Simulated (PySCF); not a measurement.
**SrO (SMILES [O][Sr]) at 4 levels**

We compute a comparison of 4 runs (SVWN5/STO-3G, CCSDT(Q)/STO-3G, CCSDTQ/STO-3G, NEVPT2(2,2)/STO-3G) of SrO. The job is set up through a Python script.

The calculation is run with PySCF 2.14.0.

9 further runs of the same task are left out: 2 that didn't finish, 7 set aside as unsound or not needed.

**1. The system as given**

SrO: 2 atoms, total charge 0, spin state singlet. SMILES: `[O][Sr]`. The shape is that of a PBE0-D4/def2-TZVP optimisation.

Bond lengths: O1–Sr2 1.912 Å.

**2. A single-point energy at SVWN5/STO-3G (run 1)**

Contents of start.xyz:

```xyz
2

O      0.000000     0.000000     0.045510
Sr     0.000000     0.000000     1.957660
```

Contents of input.py:

```python
from pyscf import gto, dft

molecule = gto.Mole()
molecule.atom = 'start.xyz'
molecule.verbose = 4
molecule.basis = 'sto-3g'
molecule.max_memory = 1860
molecule.build()

mf = dft.RKS(molecule)
mf.xc = 'svwn'
mf.conv_tol = 1e-10
mf.grids.level = 5
mf.kernel()
if not mf.converged:
    mf = mf.newton().run(mf.mo_coeff, mf.mo_occ)

etot = mf.e_tot
print(f'total energy: {etot:.8f} hartree')
```

Launch:

```console
$ OMP_NUM_THREADS=1 python input.py
```

What it wrote:

```text
PySCF version 2.14.0

[INPUT] num. atoms = 2
[INPUT] num. electrons = 46
[INPUT] charge = 0
[INPUT] spin (= nelec alpha-beta = 2S) = 0
[INPUT] symmetry False subgroup None
[INPUT] Mole.unit = angstrom
[INPUT] Symbol           X                Y                Z      unit          X                Y                Z       unit  Magmom
[INPUT]  1 O      0.000000000000   0.000000000000   0.045510000000 AA    0.000000000000   0.000000000000   0.086001435929 Bohr   0.0
[INPUT]  2 Sr     0.000000000000   0.000000000000   1.957660000000 AA    0.000000000000   0.000000000000   3.699441245016 Bohr   0.0

nuclear repulsion = 84.1303622203698
number of shells = 13
number of NR pGTOs = 81
number of NR cGTOs = 27
basis = sto-3g
ecp = {}

[... 74 lines left out ...]
SCF not converged.
SCF energy = -3169.89278451823
[... 17 lines left out ...]
XC functionals = svwn
    P. A. M. Dirac.,  Math. Proc. Cambridge Philos. Soc. 26, 376 (1930)
    F. Bloch.,  Z. Phys. 57, 545 (1929)
    S. H. Vosko, L. Wilk, and M. Nusair.,  Can. J. Phys. 58, 1200 (1980)
radial grids:
    Treutler-Ahlrichs [JCP 102, 346 (1995); DOI:10.1063/1.469408] (M4) radial grids

becke partition: Becke, JCP 88, 2547 (1988); DOI:10.1063/1.454033
pruning grids: <function nwchem_prune>
grids dens level: 5
symmetrized grids: False
atomic radii adjust function: <function treutler_atomic_radii_adjust>
small_rho_cutoff = 0
******** <class 'pyscf.dft.rks.RKS'> Newton solver flags ********
SCF tol = 1e-10
conv_tol_grad = None
max. SCF cycles = 50
direct_scf = True
direct_scf_tol = 1e-13
max_cycle_inner = 12
max_stepsize = 0.05
ah_start_tol = 1e+09
ah_level_shift = 0
ah_conv_tol = 1e-12
ah_lindep = 1e-14
ah_start_cycle = 1
ah_max_cycle = 40
ah_grad_trust_region = 2.5
kf_interval = 4
kf_trust_region = 5
canonicalization = True
Set conv_tol_grad to 1e-05
  HOMO = 0.025378442112887  LUMO = 0.0509196750929187  gap/eV = 0.69501
Initial guess E= -3169.89278451823  |g|= 0.000645658
macro= 0  E= -3169.89278468538  delta_E= -1.67158e-07  |g|= 1.53375e-05  2 KF 6 JK
macro= 1  E= -3169.89278468539  delta_E= -3.63798e-12  |g|= 1.12404e-06  1 KF 2 JK
Canonicalize SCF orbitals
macro X = 2  E=-3169.89278468539  |g|= 1.12404e-06  total 4 KF 11 JK
converged SCF energy = -3169.89278468539
total energy: -3169.89278469 hartree
```

Run time: 5.1 s. Hardware: 1 thread of Arm Neoverse V1, shared host; peak memory 0.16 GiB.

**3. The energy at CCSDT(Q)/STO-3G (run 2)**

Contents of run.py:

```python
from pyscf import gto, scf, cc

mol = gto.Mole()
mol.atom = '''
O      0.000000     0.000000     0.086001
Sr     0.000000     0.000000     3.699441
'''
mol.unit = 'bohr'
mol.verbose = 4
mol.basis = 'sto-3g'
mol.max_memory = 1860
mol.build()

mf = scf.RHF(mol)
mf.conv_tol = 1e-10
mf.kernel()
if not mf.converged:
    mf = mf.newton().run(mf.mo_coeff, mf.mo_occ)

mycc = cc.CCSDT(mf, frozen=15)
mycc.kernel()
e_bracket, e_q = mycc.ccsdt_q()
e_tot = mycc.e_tot + e_q
print(f'total energy: {e_tot:.8f} hartree')
```

Launch:

```console
$ OMP_NUM_THREADS=1 python run.py
```

What it wrote:

```text
PySCF version 2.14.0

[INPUT] num. atoms = 2
[INPUT] num. electrons = 46
[INPUT] charge = 0
[INPUT] spin (= nelec alpha-beta = 2S) = 0
[INPUT] symmetry False subgroup None
[INPUT] Mole.unit = bohr
[INPUT] Symbol           X                Y                Z      unit          X                Y                Z       unit  Magmom
[INPUT]  1 O      0.000000000000   0.000000000000   0.045509769316 AA    0.000000000000   0.000000000000   0.086001000000 Bohr   0.0
[INPUT]  2 Sr     0.000000000000   0.000000000000   1.957659870343 AA    0.000000000000   0.000000000000   3.699441000000 Bohr   0.0

nuclear repulsion = 84.1303577754162
number of shells = 13
number of NR pGTOs = 81
number of NR cGTOs = 27
basis = sto-3g
ecp = {}

[... 43 lines left out ...]
converged SCF energy = -3172.71610181155
[... 16 lines left out ...]
WARN: A large `blksize` is being used, which may cause large memory consumption
[... 13 lines left out ...]
Init t2, MP2 energy = -3172.784139711652  E_corr(MP2) -0.068037900102
[... 24 lines left out ...]
RCCSDT converged
[... 5 lines left out ...]
total energy: -3172.84105130 hartree
```

Wall time 2.3 s (1 thread of Arm Neoverse V1, shared host); peak memory 0.1 GiB.

Run 3 isn't shown in full; the table further down has it.

**4. The energy at NEVPT2(2,2)/STO-3G (run 4)**

Contents of calc.py:

```python
import numpy
from pyscf import gto, scf, mp, mcscf, mrpt

mol = gto.M(
    atom='''
O      0.000000     0.000000     0.086001
Sr     0.000000     0.000000     3.699441
''',
    basis='sto-3g',
    spin=0,
    verbose=4,
    unit='bohr',
    max_memory=1860,
)

calc0 = scf.RHF(mol)
calc0.conv_tol = 1e-10
calc0.kernel()
if not calc0.converged:
    calc0 = calc0.newton().run(calc0.mo_coeff, calc0.mo_occ)

pt = mp.MP2(scf.addons.convert_to_uhf(calc0)).run()
noons, natorbs = mcscf.addons.make_natural_orbitals(pt)
print('natural occupations', numpy.round(noons[:40], 4))
cas = mcscf.CASSCF(calc0, 2, 2)
cas.fix_spin_(ss=0.0)
cas.natorb = True
cas.kernel(natorbs)
e_pt2 = mrpt.NEVPT(cas).kernel()
e_final = cas.e_tot + e_pt2
print(f'total energy: {e_final:.8f} hartree')
```

Launch:

```console
$ OMP_NUM_THREADS=1 python calc.py
```

What it wrote:

```text
PySCF version 2.14.0

[INPUT] num. atoms = 2
[INPUT] num. electrons = 46
[INPUT] charge = 0
[INPUT] spin (= nelec alpha-beta = 2S) = 0
[INPUT] symmetry False subgroup None
[INPUT] Mole.unit = bohr
[INPUT] Symbol           X                Y                Z      unit          X                Y                Z       unit  Magmom
[INPUT]  1 O      0.000000000000   0.000000000000   0.045509769316 AA    0.000000000000   0.000000000000   0.086001000000 Bohr   0.0
[INPUT]  2 Sr     0.000000000000   0.000000000000   1.957659870343 AA    0.000000000000   0.000000000000   3.699441000000 Bohr   0.0

nuclear repulsion = 84.1303577754162
number of shells = 13
number of NR pGTOs = 81
number of NR cGTOs = 27
basis = sto-3g
ecp = {}

[... 43 lines left out ...]
converged SCF energy = -3172.71610181155
[... 33 lines left out ...]
sorting_mo_energy = False
[... 20 lines left out ...]
1-step CASSCF converged in   3 macro ( 28 JK   8 micro) steps
[... 2 lines left out ...]
Natural orbital (expansion on meta-Lowdin AOs) in CAS space
[... 8 lines left out ...]
CASSCF energy = -3172.79512713468
[... 2 lines left out ...]
******** <class 'pyscf.mrpt.nevpt2.NEVPT'> ********
NEVPT2 (1e+1e, 2o), ncore = 22, nvir = 3
root = 0
Natural occ [1.4944898 0.5055102]
Natural orbital (expansion on meta-Lowdin AOs) in CAS space
               #1        #2
0 O 1s           0.00104  -0.00074
0 O 2s          -0.17991   0.07288
0 O 2px         -0.00000  -0.00000
[... 23 lines of this table left out ...]
1 Sr 3dx2-y2     0.00000  -0.00000
<CAS-nat-orb|mo-hf>  23     23       0.97285068
<CAS-nat-orb|mo-hf>  24     24       0.98123939
Sr    (-1)',   E = 0.00000000000012
Si    (+1)',   E = -0.00000000000058
Sijrs (0)  ,   E = -0.01391611540666
Sijr  (+1) ,   E = -0.00284652567692
Srsi  (-1) ,   E = -0.00146377852552
Srs   (-2) ,   E = -0.00054645492410
Sij   (+2) ,   E = -0.00080987191965
Sir   (0)' ,   E = -0.00885326895875
Nevpt2 Energy = -0.028436015412055
total energy: -3172.82356315 hartree
```

Wall time 1.1 s (1 thread of Arm Neoverse V1, shared host); peak memory 0.12 GiB.

**5. All runs side by side**

```
run               level  integration grid  frozen core orbitals   energy (Eh)  dipole moment (D) of the reference  HOMO energy (eV)  LUMO energy (eV)  wall time
  1        SVWN5/STO-3G                 5                     –  -3169.892785                                2.79              0.70              1.39      5.1 s
  2     CCSDT(Q)/STO-3G                 –                    15  -3172.841051                                1.70             -1.47              7.14      2.3 s
  3       CCSDTQ/STO-3G                 –                    15  -3172.840382                                1.70             -1.47              7.14       17 s
  4  NEVPT2(2,2)/STO-3G                 –                     –  -3172.823563                                1.70             -1.47              7.14      1.1 s
```

**6. What came out**

```
                                    quantity           value
                         run 4: total energy  -3172.82356 Eh
 run 4: dipole moment (Hartree–Fock density)          1.70 D
  run 4: HOMO energy (Hartree–Fock orbitals)        -1.47 eV
  run 4: LUMO energy (Hartree–Fock orbitals)         7.14 eV
run 4: HOMO–LUMO gap (Hartree–Fock orbitals)         8.61 eV
```

**Reading.** In runs 1, 2, 3, 4 the basis is minimal, so the values are rough. In runs 1, 2, 3, 4 relativity is left out where basis or elements ask for it. All runs together took 25 s, the longest 17 s.
